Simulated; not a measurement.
**Rb2PdBr6: a trial structure relaxed**

Where does Rb2PdBr6 go from the start given, structure reported for this formula (Fm-3m, No. 225)?

Method: DFT PBE, scalar-relativistic, plane waves, PAW.

## 1. The starting structure

Symmetry: Fm-3m, No. 225, cubic system. Conventional cell: a = 10.020 Å, b = 10.020 Å, c = 10.020 Å, α = 90.00°, β = 90.00°, γ = 90.00°. Around Rb (site symmetry -43m) lie 12 Br at 3.54 Å. Around Pd (site symmetry m-3m) lie 6 Br at 2.50 Å. Br (site symmetry 4mm) is surrounded by 1 Pd at 2.50 Å and 4 Rb at 3.54 Å.

Coordinates:

```cif
data_structure
_symmetry_space_group_name_H-M 'P 1'
_symmetry_Int_Tables_number 1
_cell_length_a 7.0852
_cell_length_b 7.0852
_cell_length_c 7.0852
_cell_angle_alpha 60.000
_cell_angle_beta 60.000
_cell_angle_gamma 60.000
_cell_volume 251.50
loop_
_atom_site_label
_atom_site_type_symbol
_atom_site_fract_x
_atom_site_fract_y
_atom_site_fract_z
_atom_site_occupancy
Rb1 Rb 0.25000 0.25000 0.25000 1
Rb2 Rb 0.75000 0.75000 0.75000 1
Pd1 Pd 0.00000 0.00000 0.00000 1
Br1 Br 0.75000 0.25000 0.25000 1
Br2 Br 0.25000 0.75000 0.25000 1
Br3 Br 0.25000 0.75000 0.75000 1
Br4 Br 0.75000 0.25000 0.75000 1
Br5 Br 0.25000 0.25000 0.75000 1
Br6 Br 0.75000 0.75000 0.25000 1
```

## 2. Probe: one point at the start

The input, input.yaml:

```yaml
crystal:
  lattice:
    - [0.0, 5.01, 5.01]
    - [5.01, 0.0, 5.01]
    - [5.01, 5.01, 0.0]
  atoms:
    - { symbol: Rb, position: [0.25, 0.25, 0.25] }
    - { symbol: Rb, position: [0.75, 0.75, 0.75] }
    - { symbol: Pd, position: [0.0, 0.0, 0.0] }
    - { symbol: Br, position: [0.75, 0.25, 0.25] }
    - { symbol: Br, position: [0.25, 0.75, 0.25] }
    - { symbol: Br, position: [0.25, 0.75, 0.75] }
    - { symbol: Br, position: [0.75, 0.25, 0.75] }
    - { symbol: Br, position: [0.25, 0.25, 0.75] }
    - { symbol: Br, position: [0.75, 0.75, 0.25] }
basis:
  ecutwfc: 420
kpoints:
  mp_grid: { grid: [4, 4, 4] }
hamiltonian:
  xc: pbe
scf:
  occupations: { method: gaussian, width: 0.1 }
  lower_state_search: "off"
output:
  forces: true
  stress: true
  eigenvalues: true
```

Command:

```sh
$ dft run input.yaml --threads 1 --pin off --max-ram 2560MiB --backend cpu --events-out ev --progress --plain --runs-dir out
```

Output, cut to the lines that bear on the results:

```text
Warning: RAYON_NUM_THREADS=1 ignored (pool sized by the plan → 1); use --threads N
[...]
Pseudopotentials: kind: paw
Pseudopotential: Rb, paw, valence charge 9, recommended cutoff 420 eV (normal), Rb.paw
Pseudopotential: Pd, paw, valence charge 18, recommended cutoff 420 eV (normal), Pd.paw
Pseudopotential: Br, paw, valence charge 7, recommended cutoff 420 eV (normal), Br.paw
Functional definition: PBE
[...]
Crystal: 9 atoms, lattice volume = 251.503 Å³
Basis set: ecut = 420 eV, 4957 PW (Γ), exchange–correlation on 96×96×96 points (8 copies of the dense FFT grid, shifted against one another)
Bands: 48, of which v1, the nominal top of the filled ones, is band 39 counted from 1 (38 counted from 0)
Symmetry: 48 space group operations
[...]
Entropy (-TS):   -0.007557 eV (-0.840 meV/atom)
Fermi energy:    4.728398 eV
[...]
--- Forces (eV/Å), atoms counted from 1 ---
  atom   1  Rb     0.00000000     0.00000000     0.00000000
  atom   2  Rb     0.00000000    -0.00000000     0.00000000
  atom   3  Pd    -0.00000000    -0.00000000     0.00000000
  atom   4  Br    -0.27472568    -0.00000000    -0.00000000
  atom   5  Br     0.00000000    -0.27472568     0.00000000
  atom   6  Br     0.27472568     0.00000000     0.00000000
  atom   7  Br     0.00000000     0.27472568     0.00000000
  atom   8  Br     0.00000000     0.00000000    -0.27472568
[...]
--- Stress (GPa, compression-positive) ---
        3.262743       0.000000       0.000000
       -0.000000       3.262743      -0.000000
       -0.000000       0.000000       3.262743
  P = ⅓ Tr σ = 3.2627 GPa (32.627 kbar)
--- Band table (eV; the first three rows and the last of 8) ---
[...]
```

It took 5 s on 1 thread of Arm Neoverse V2, shared host; peak memory 0.47 GiB.

From the probe: pressure 3.3 GPa, largest force 0.27 eV/Å, gap on this mesh 0.08 eV. By this gap the next run takes a mesh of 6×6×6 and a smearing of 0.01 eV.

## 3. Full relaxation

input.yaml, as its differences from that of step 2:

```diff
@@ -18,3 +18,3 @@
 kpoints:
-  mp_grid: { grid: [4, 4, 4] }
+  mp_grid: { grid: [6, 6, 6] }
 hamiltonian:
@@ -22,4 +22,3 @@
 scf:
-  occupations: { method: gaussian, width: 0.1 }
-  lower_state_search: "off"
+  occupations: { method: gaussian, width: 0.01 }
 output:
@@ -28 +27,6 @@
   eigenvalues: true
+relax:
+  adjacent_minimum: "off"
+  f_tol: 0.01
+  max_steps: 80
+  cell: { stress_tol: 0.05 }
```

Command:

```sh
$ dft run input.yaml --threads 1 --pin off --max-ram 2560MiB --backend cpu --events-out ev --progress --plain --runs-dir out
```

Output:

```text
Warning: RAYON_NUM_THREADS=1 ignored (pool sized by the plan → 1); use --threads N
Engine: dft, aarch64-unknown-linux-gnu
[... 5 set-up lines as earlier in the session ...]
  parameter kappa = 0.804
  parameter beta = 0.06672455060314922
  exchange = pbe_x(kappa = kappa, mu = beta*pi^2/3)
  correlation = pbe_c(beta = beta)
Crystal: 9 atoms, lattice volume = 251.503 Å³
Basis set: ecut = 420 eV, 4957 PW (Γ), exchange–correlation on 96×96×96 points (8 copies of the dense FFT grid, shifted against one another)
Bands: 48, of which v1, the nominal top of the filled ones, is band 39 counted from 1 (38 counted from 0)
[... 1 set-up line as earlier in the session ...]
Space group: Fm-3m (ITA 225), of the structure as read, at distance tolerance 6.3e-5 Å
k-points: 16 of 216
Non-local potential: Rb, projectors of the file, l = 0: 3, l = 1: 2, l = 2: 2
Non-local potential: Pd, projectors of the file, l = 0: 2, l = 1: 2, l = 2: 2, l = 3: 1
Non-local potential: Br, projectors of the file, l = 0: 2, l = 1: 2, l = 2: 2
PAW form: soft (Blöchl's): semilocal exchange-correlation on the pseudo side does not see the compensation charge
PAW one-centre angular grid: Rb, 110 points (default); XC on 64 Gauss nodes
PAW one-centre angular grid: Pd, 590 points (default); XC on 64 Gauss nodes
PAW one-centre angular grid: Br, 110 points (default); XC on 64 Gauss nodes
Initial density: superposition of atomic densities (neutral atoms: chi_scale 0, normalization atom), corrected by the library's trained network
Initial wavefunctions: pseudopotential atomic-orbital guess
Functional: x = pbe(κ = 0.804, μ = 0.2195149727645171), c = pbe(β = 0.06672455060314922)
SCF iter   1: F=—  HF=-30215.009667 eV  |F-HF|=—  |Δ(HF+E_count)|=         —  Δρ=2.97e-3  dr2=3.37e-2  ethr=1.77e-3  ⟨swp⟩=10.8  Hψ=4298  notcnv=0
preconditioner: auto → Resta (q_TF=auto, 2.245 Å⁻¹)  ε∞=3.8  [insulator: Δε(μ)=0.130 eV  Ē_g=11.297 eV  σ=0.010 eV  W_gap=1.00  n_scr=58 (ndim 8)  ℏωp=19.0 eV  f_vac=0.006  D(μ)=0.00/eV (n_scr^D=0)  ε∞_Penn≈3.8]
SCF iter   2: F=—  HF=-30215.011559 eV  |F-HF|=—  |Δ(HF+E_count)|=   1.89e-3  Δρ=1.00e-3  dr2=3.82e-3  ethr=4.32e-5  ⟨swp⟩=2.9  Hψ=1345  notcnv=0  defer=35
SCF iter   3: F=—  HF=-30215.011096 eV  |F-HF|=—  |Δ(HF+E_count)|=   4.63e-4  Δρ=3.24e-4  dr2=6.65e-4  ethr=4.90e-6  ⟨swp⟩=2.3  Hψ=1202  notcnv=0  defer=40
SCF iter   4: F=—  HF=-30215.011000 eV  |F-HF|=—  |Δ(HF+E_count)|=   9.57e-5  Δρ=7.78e-5  dr2=2.59e-5  ethr=8.53e-7  ⟨swp⟩=2.2  Hψ=1141  notcnv=0  defer=40
SCF iter   5: F=—  HF=-30215.010835 eV  |F-HF|=—  |Δ(HF+E_count)|=   1.65e-4  Δρ=2.05e-5  dr2=1.64e-6  ethr=3.32e-8  ⟨swp⟩=2.1  Hψ=1148  notcnv=0  defer=40
SCF iter   6: F=—  HF=-30215.010836 eV  |F-HF|=—  |Δ(HF+E_count)|=   6.37e-7  Δρ=5.71e-6  dr2=2.34e-7  ethr=2.10e-9  ⟨swp⟩=2.1  Hψ=1067  notcnv=0  defer=40
SCF iter   7: F=-30215.010836 eV  HF=-30215.010836 eV  |F-HF|=3.67e-9  |Δ(HF+E_count)|=   5.95e-8  Δρ=1.93e-6  dr2=6.45e-9  ethr=1.28e-10  ⟨swp⟩=12.7  Hψ=3719  notcnv=0
SCF 1 converged in 7 iterations: F = -30215.010836 eV  dr2 = 6.45e-9
relax step   1: F+E_penalty+E_count = -30215.01083593 eV  Δ(F+E_penalty+E_count) = +0.000e0 eV  max|allowed force component| = 2.995e-1 eV/Å  Δτ_max = 0.0000 Å  P = +3.256 GPa  Ω = 251.503 Å³  (7 SCF iters, dr2 threshold 1.00e-7 eV, accepted)
Crystal: 9 atoms, lattice volume = 289.658 Å³
Basis set: ecut = 420 eV, 5769 PW (Γ), exchange–correlation on 96×96×96 points (8 copies of the dense FFT grid, shifted against one another)
Initial density: handed on by an earlier stage of this run
Initial wavefunctions: those handed on with the density
iter 1 solved again at ethr=3.07e-4 eV; its pass at ethr=3.10e-3 eV (dr2=2.40e-1 eV) is discarded
SCF iter   1: F=—  HF=-30215.577417 eV  |F-HF|=—  |Δ(HF+E_count)|=         —  Δρ=9.72e-3  dr2=2.47e-1  ethr=3.07e-4  ⟨swp⟩=3.2  Hψ=4422  notcnv=0
preconditioner: auto → Resta (q_TF=auto, 2.192 Å⁻¹)  ε∞=3.5  [insulator: Δε(μ)=0.505 eV  Ē_g=11.149 eV  σ=0.010 eV  W_gap=1.00  n_scr=58 (ndim 8)  ℏωp=17.7 eV  f_vac=0.041  D(μ)=0.00/eV (n_scr^D=0)  ε∞_Penn≈3.5]
SCF iter   2: F=—  HF=-30215.525887 eV  |F-HF|=—  |Δ(HF+E_count)|=   5.15e-2  Δρ=5.43e-3  dr2=1.00e-1  ethr=3.07e-4  ⟨swp⟩=3.2  Hψ=977  notcnv=0
SCF iter   3: F=—  HF=-30215.514154 eV  |F-HF|=—  |Δ(HF+E_count)|=   1.17e-2  Δρ=5.65e-3  dr2=1.43e-1  ethr=1.28e-4  ⟨swp⟩=3.9  Hψ=1735  notcnv=0  defer=1
SCF iter   4: F=—  HF=-30215.490880 eV  |F-HF|=—  |Δ(HF+E_count)|=   2.33e-2  Δρ=1.14e-3  dr2=5.54e-3  ethr=1.28e-4  ⟨swp⟩=2.8  Hψ=1363  notcnv=0  defer=39
SCF iter   5: F=—  HF=-30215.490427 eV  |F-HF|=—  |Δ(HF+E_count)|=   4.53e-4  Δρ=3.79e-4  dr2=5.44e-4  ethr=7.11e-6  ⟨swp⟩=2.1  Hψ=1406  notcnv=0  defer=44
SCF iter   6: F=—  HF=-30215.490291 eV  |F-HF|=—  |Δ(HF+E_count)|=   1.36e-4  Δρ=6.70e-5  dr2=2.20e-5  ethr=6.97e-7  ⟨swp⟩=2.0  Hψ=1401  notcnv=0  defer=44
SCF iter   7: F=—  HF=-30215.490339 eV  |F-HF|=—  |Δ(HF+E_count)|=   4.79e-5  Δρ=1.38e-5  dr2=9.35e-7  ethr=2.82e-8  ⟨swp⟩=2.0  Hψ=1288  notcnv=0  defer=44
SCF iter   8: F=-30215.490342 eV  HF=-30215.490342 eV  |F-HF|=2.30e-7  |Δ(HF+E_count)|=   3.15e-6  Δρ=3.52e-6  dr2=5.48e-8  ethr=1.15e-9  ⟨swp⟩=13.4  Hψ=3752  notcnv=0
SCF 2 converged in 8 iterations: F = -30215.490342 eV  dr2 = 5.48e-8
relax step   2: F+E_penalty+E_count = -30215.49034239 eV  Δ(F+E_penalty+E_count) = -4.795e-1 eV  max|allowed force component| = 3.191e-1 eV/Å  Δτ_max = 0.1470 Å  P = +1.459 GPa  Ω = 289.658 Å³  energy of the carried Pulay correction = -3.065e-3 eV  (8 SCF iters, dr2 threshold 9.00e-7 eV, accepted)
Crystal: 9 atoms, lattice volume = 298.537 Å³
Basis set: ecut = 420 eV, 5817 PW (Γ), exchange–correlation on 96×96×96 points (8 copies of the dense FFT grid, shifted against one another)
iter 1 solved again at ethr=4.97e-5 eV; its pass at ethr=3.10e-3 eV (dr2=3.88e-2 eV) is discarded
SCF iter   1: F=—  HF=-30215.552465 eV  |F-HF|=—  |Δ(HF+E_count)|=         —  Δρ=2.48e-3  dr2=4.19e-2  ethr=4.97e-5  ⟨swp⟩=3.9  Hψ=3992  notcnv=0
preconditioner: auto → Resta (q_TF=auto, 2.181 Å⁻¹)  ε∞=3.5  [insulator: Δε(μ)=0.509 eV  Ē_g=11.017 eV  σ=0.010 eV  W_gap=1.00  n_scr=58 (ndim 8)  ℏωp=17.5 eV  f_vac=0.034  D(μ)=0.00/eV (n_scr^D=0)  ε∞_Penn≈3.5]
SCF iter   2: F=—  HF=-30215.549212 eV  |F-HF|=—  |Δ(HF+E_count)|=   3.25e-3  Δρ=2.67e-3  dr2=2.70e-2  ethr=4.97e-5  ⟨swp⟩=3.4  Hψ=1398  notcnv=0
SCF iter   3: F=—  HF=-30215.545317 eV  |F-HF|=—  |Δ(HF+E_count)|=   3.90e-3  Δρ=4.91e-4  dr2=2.23e-3  ethr=3.46e-5  ⟨swp⟩=2.9  Hψ=1216  notcnv=0
SCF iter   4: F=—  HF=-30215.544315 eV  |F-HF|=—  |Δ(HF+E_count)|=   1.00e-3  Δρ=1.85e-4  dr2=2.00e-4  ethr=2.86e-6  ⟨swp⟩=2.9  Hψ=1479  notcnv=0  defer=37
SCF iter   5: F=—  HF=-30215.544061 eV  |F-HF|=—  |Δ(HF+E_count)|=   2.53e-4  Δρ=6.47e-5  dr2=1.37e-5  ethr=2.57e-7  ⟨swp⟩=2.2  Hψ=1300  notcnv=0  defer=37
SCF iter   6: F=-30215.544066 eV  HF=-30215.544065 eV  |F-HF|=7.92e-7  |Δ(HF+E_count)|=   4.02e-6  Δρ=1.48e-5  dr2=7.30e-7  ethr=1.15e-9  ⟨swp⟩=10.8  Hψ=4324  notcnv=0
SCF 3 converged in 6 iterations: F = -30215.544066 eV  dr2 = 7.30e-7
relax step   3: F+E_penalty+E_count = -30215.54406612 eV  Δ(F+E_penalty+E_count) = -5.372e-2 eV  max|allowed force component| = 4.522e-2 eV/Å  Δτ_max = 0.0035 Å  P = +0.390 GPa  Ω = 298.537 Å³  energy of the carried Pulay correction = -3.718e-3 eV  (6 SCF iters, dr2 threshold 9.00e-7 eV, accepted)
[... 11 lines left out ...]
relax step   4: F+E_penalty+E_count = -30215.55021464 eV  Δ(F+E_penalty+E_count) = -6.149e-3 eV  max|allowed force component| = 1.034e-2 eV/Å  Δτ_max = 0.0077 Å  P = +0.039 GPa  Ω = 304.124 Å³  energy of the carried Pulay correction = -4.118e-3 eV  (6 SCF iters, dr2 threshold 3.80e-7 eV, accepted)
[... 11 lines left out ...]
relax step   5: F+E_penalty+E_count = -30215.55048009 eV  Δ(F+E_penalty+E_count) = -2.654e-4 eV  max|allowed force component| = 4.270e-3 eV/Å  Δτ_max = 0.0049 Å  P = +0.021 GPa  Ω = 305.591 Å³  energy of the carried Pulay correction = -4.222e-3 eV  (7 SCF iters, dr2 threshold 6.68e-9 eV, accepted)
[... 12 lines left out ...]
relax step   6: F+E_penalty+E_count = -30215.55575771 eV  Δ(F+E_penalty+E_count) = -5.278e-3 eV  max|allowed force component| = 3.191e-3 eV/Å  Δτ_max = 0.0000 Å  P = +0.050 GPa  Ω = 305.591 Å³  stress off target by 5.04e-2 GPa  SCF on the basis re-selected at this cell (its energy is not comparable with the rows above)  (6 SCF iters)
[... 13 lines left out ...]
relax step   7: F+E_penalty+E_count = -30215.55585709 eV  Δ(F+E_penalty+E_count) = -9.938e-5 eV  max|allowed force component| = 3.341e-4 eV/Å  Δτ_max = 0.0023 Å  P = +0.006 GPa  Ω = 306.719 Å³  energy of the carried Pulay correction = -7.620e-5 eV  (7 SCF iters, dr2 threshold 6.34e-9 eV, accepted)
iter 1 solved again at ethr=2.78e-6 eV; its pass at ethr=3.10e-3 eV (dr2=2.17e-3 eV) is discarded
SCF iter   1: F=—  HF=-30215.555990 eV  |F-HF|=—  |Δ(HF+E_count)|=         —  Δρ=8.54e-6  dr2=1.58e-8  ethr=2.78e-6  ⟨swp⟩=4.8  Hψ=6478  notcnv=0
eigensolver tolerance schedule: the retry pair's looser diagonalisation over-reported the residual by 137204.62 of it (diagonalisation noise at an unbounded share of the residual, at the tolerance the schedule requests for it); recorded, not acted on — ethr = c·dr2/N_el stays at c = 1.0e-1
preconditioner: auto → Resta (q_TF=auto, 2.172 Å⁻¹)  ε∞=3.5  [insulator: Δε(μ)=0.618 eV  Ē_g=10.946 eV  σ=0.010 eV  W_gap=1.00  n_scr=58 (ndim 8)  ℏωp=17.2 eV  f_vac=0.038  D(μ)=0.00/eV (n_scr^D=0)  ε∞_Penn≈3.5]
SCF iter   2: F=—  HF=-30215.555908 eV  |F-HF|=—  |Δ(HF+E_count)|=   8.12e-5  Δρ=4.38e-6  dr2=1.12e-8  ethr=2.03e-11  ⟨swp⟩=3.9  Hψ=2327  notcnv=0
SCF iter   3: F=—  HF=-30215.555910 eV  |F-HF|=—  |Δ(HF+E_count)|=   1.51e-6  Δρ=2.84e-6  dr2=2.49e-9  ethr=1.44e-11  ⟨swp⟩=2.0  Hψ=956  notcnv=0
SCF iter   4: F=—  HF=-30215.555911 eV  |F-HF|=—  |Δ(HF+E_count)|=   8.86e-7  Δρ=1.21e-6  dr2=8.34e-10  ethr=3.20e-12  ⟨swp⟩=2.0  Hψ=1035  notcnv=0
SCF iter   5: F=-30215.555911 eV  HF=-30215.555911 eV  |F-HF|=9.71e-10  |Δ(HF+E_count)|=   1.90e-7  Δρ=1.17e-7  dr2=4.32e-11  ethr=1.00e-12  ⟨swp⟩=4.6  Hψ=3317  notcnv=0
SCF 8 converged in 5 iterations: F = -30215.555911 eV  dr2 = 4.32e-11
relax step   8: F+E_penalty+E_count = -30215.55591094 eV  Δ(F+E_penalty+E_count) = -5.384e-5 eV  max|allowed force component| = 3.453e-4 eV/Å  Δτ_max = 0.0000 Å  P = +0.005 GPa  Ω = 306.719 Å³  stress off target by 5.28e-3 GPa  SCF on the basis re-selected at this cell (its energy is not comparable with the rows above)  (5 SCF iters)
basis re-selected at this cell: Δ(F+E_penalty+E_count) = -5.384e-5 eV, ΔP = -0.000 GPa vs the last step (what re-selecting the basis moved, of the pressure what is left beyond the Pulay correction that the steps carried, after the strain that the cell walked since its last selection, with what the two solves' SCF thresholds leave and, on support functions, any second-order correction that the steps lacked; it is no measure of the basis error at this ecutwfc). This SCF's stress stands 5.28e-3 GPa from its target on what of the cell is left free (relax.cell.stress_tol is 5.00e-2 GPa) and its largest allowed force component is 3.45e-4 eV/Å (relax.f_tol is 1.00e-2 eV/Å): within both
SCF converged after 5 iterations
Free energy (F): -30215.555911 eV
Harris-Foulkes:  -30215.555911 eV  (|F-HF|=9.71e-10)
Internal energy: -30215.555911 eV  (E = F + TS)
E sigma→0 (E₀):  -30215.555911 eV
Fermi energy:    2.876021 eV
--- Per-component energies (eV) ---
  E_band       = -720.508763
  E_kinetic    = 1692.043131
  E_local      = -6993.386670  (includes V_loc(G=0)·N_el)
  E_nonlocal   = 982.960898
  E_hartree    = 2585.692675
  E_xc         = -2013.674367
  E_vxc        = -1102.760820  (∫ρ·V_xc dr)
  E_paw        = -22464.952997  (= ΣΔE_a)
  E_vpaw       = -470.750639  (= ΣTr[D̂ρ^β])
  E_aug_tail   = 0.000196  (compensation charges beyond the density's cutoff)
  E_ewald      = -4004.238776
  E_smearing   = -0.000000  (= −TS)
  E_closure    = 0.000000  (closes the sum)
  Σ components = -30215.555911   (vs F -30215.555911, Δ=0.00e0)
--- Forces (eV/Å), atoms counted from 1 ---
  atom   1  Rb     0.00000000     0.00000000     0.00000000
  atom   2  Rb    -0.00000000    -0.00000000    -0.00000000
  atom   3  Pd    -0.00000000    -0.00000000    -0.00000000
  atom   4  Br    -0.00034531     0.00000000     0.00000000
  atom   5  Br     0.00000000    -0.00034531     0.00000000
  atom   6  Br     0.00034531    -0.00000000     0.00000000
  atom   7  Br    -0.00000000     0.00034531     0.00000000
  atom   8  Br     0.00000000     0.00000000    -0.00034531
  atom   9  Br    -0.00000000    -0.00000000     0.00034531
  max |Σ_I F_I| component: 2.37e-17 eV/Å
--- Stress (GPa, compression-positive) ---
        0.005282      -0.000000      -0.000000
       -0.000000       0.005282      -0.000000
       -0.000000      -0.000000       0.005282
  P = ⅓ Tr σ = 0.0053 GPa (0.053 kbar)
--- Band table (eV; the first three rows and the last of 16) ---
  k-point 0: bands = ["-82.3581", "-48.0386", "-48.0386", "-48.0386", "-22.4384", "-22.4363", "-11.3405", "-10.7645", "-10.7645", "-10.7645", "-10.6553", "-10.6553", "-6.5616", "-6.5616", "-6.5616", "-6.5285", "-6.5285", "-6.5285", "-1.6108", "-1.4677", "-1.4677", "-0.9096", "-0.9096", "-0.9096", "-0.0481", "-0.0481", "-0.0481", "1.5018", "1.5018", "1.5018", "1.7582", "1.7582", "1.7582", "2.1773", "2.1773", "2.1773", "2.5670", "2.5670", "2.5670", "4.0999", "4.0999", "7.1758", "8.1150", "8.4550", "8.6769", "8.6769", "9.2967", "9.2967"]
  k-point 1: bands = ["-82.3581", "-48.0386", "-48.0386", "-48.0386", "-22.4383", "-22.4364", "-11.3240", "-10.7898", "-10.7583", "-10.7583", "-10.6631", "-10.6631", "-6.5566", "-6.5566", "-6.5490", "-6.5279", "-6.5279", "-6.5220", "-1.5321", "-1.4951", "-1.4951", "-0.9118", "-0.8965", "-0.8965", "-0.1008", "0.0491", "0.0491", "1.4531", "1.4531", "1.4627", "1.7625", "1.7625", "1.7959", "1.9913", "2.1580", "2.1580", "2.4718", "2.4718", "2.5163", "4.0234", "4.0234", "7.4680", "8.3376", "8.6393", "8.8626", "8.8626", "9.3880", "9.5673"]
  k-point 2: bands = ["-82.3581", "-48.0386", "-48.0386", "-48.0386", "-22.4379", "-22.4368", "-11.2856", "-10.8457", "-10.7412", "-10.7412", "-10.6834", "-10.6834", "-6.5452", "-6.5452", "-6.5282", "-6.5282", "-6.5232", "-6.5096", "-1.5442", "-1.5442", "-1.3604", "-0.8968", "-0.8679", "-0.8679", "-0.2192", "0.2571", "0.2571", "1.3295", "1.3684", "1.3684", "1.6869", "1.7594", "1.7594", "1.8925", "2.1204", "2.1204", "2.2513", "2.2513", "2.3943", "3.8970", "3.8970", "8.1374", "8.8685", "8.9761", "9.3202", "9.3202", "9.6670", "10.0561"]
  k-point 15: bands = ["-82.3581", "-48.0386", "-48.0386", "-48.0386", "-22.4375", "-22.4371", "-11.2392", "-10.8343", "-10.7786", "-10.7775", "-10.7126", "-10.6657", "-6.5252", "-6.5219", "-6.5209", "-6.5182", "-6.5138", "-6.5091", "-1.7046", "-1.5190", "-1.0750", "-0.9447", "-0.8542", "-0.8077", "0.1547", "0.1781", "0.2943", "1.2487", "1.3178", "1.4349", "1.4617", "1.4872", "1.8529", "1.8537", "1.9598", "1.9785", "1.9998", "2.1160", "2.4151", "3.3833", "3.9639", "9.4104", "9.6136", "9.8237", "9.8707", "10.3022", "10.3088", "10.4150"]
--- Relaxed structure (6 steps of the walk, 6 accepted, 2 SCFs on fresh bases) ---
  F+E_penalty+E_count = -30215.55591094 eV   max|allowed force component| = 3.453e-4 eV/Å   (the final SCF, on the basis selected at the relaxed cell)
  cell:  # Å, volume = 306.7189 Å³
    - [-6.241830775114903e-34, 5.35266621840393, 5.35266621840393]
    - [5.35266621840393, -1.5095039612635386e-33, 5.35266621840393]
    - [5.35266621840393, 5.35266621840393, 1.1273510622781494e-33]
  atoms:
    - { symbol: Rb, position: [0.24999999999999997, 0.24999999999999997, 0.24999999999999997] }
    - { symbol: Rb, position: [0.75, 0.75, 0.75] }
    - { symbol: Pd, position: [1.683170372011209e-19, -4.3281523851716985e-20, -7.213587308619481e-20] }
    - { symbol: Br, position: [0.7657919985362178, 0.234208001463782, 0.234208001463782] }
    - { symbol: Br, position: [0.234208001463782, 0.7657919985362178, 0.234208001463782] }
    - { symbol: Br, position: [0.23420800146378196, 0.7657919985362179, 0.7657919985362178] }
    - { symbol: Br, position: [0.7657919985362179, 0.23420800146378196, 0.7657919985362178] }
    - { symbol: Br, position: [0.23420800146378198, 0.23420800146378198, 0.7657919985362179] }
    - { symbol: Br, position: [0.7657919985362179, 0.7657919985362179, 0.23420800146378196] }
```

Wall time 95 s (1 thread of Arm Neoverse V2, shared host); peak memory 0.61 GiB.

The steps of the relaxation:

| step | energy from step 1 (eV/cell) | largest force component (eV/Å) | pressure (GPa) | volume (Å³) |
| --- | --- | --- | --- | --- |
| 1 | 0.0000 | 0.2995 | 3.26 | 251.50 |
| 2 | -0.4795 | 0.3191 | 1.46 | 289.66 |
| 3 | -0.5332 | 0.0452 | 0.39 | 298.54 |
| 4 | -0.5394 | 0.0103 | 0.04 | 304.12 |
| 5 | -0.5396 | 0.0043 | 0.02 | 305.59 |
| 6 | -0.5449 | 0.0032 | 0.05 | 305.59 |
| 7 | -0.5450 | 0.0003 | 0.01 | 306.72 |
| 8 | -0.5451 | 0.0003 | 0.01 | 306.72 |

Step 1 is the start. Steps 6, 8 each repeat the geometry before them on a plane-wave basis chosen anew, so the energy can jump there without any move.

Lengths and angles in the start's conventional setting:

|  | before | after | change |
| --- | --- | --- | --- |
| a (Å) | 10.020 | 10.705 | +6.8 % |
| b (Å) | 10.020 | 10.705 | +6.8 % |
| c (Å) | 10.020 | 10.705 | +6.8 % |
| volume (Å³/atom) | 27.94 | 34.08 | +22.0 % |
| shortest distance (Å) | 2.505 | 2.507 | +0.1 % |
| space group (0.01 Å) | Fm-3m | Fm-3m | same |

The run keeps the 48 symmetry operations of the start, so it could not have lowered the symmetry.

(Continued in part 2 of 2.)
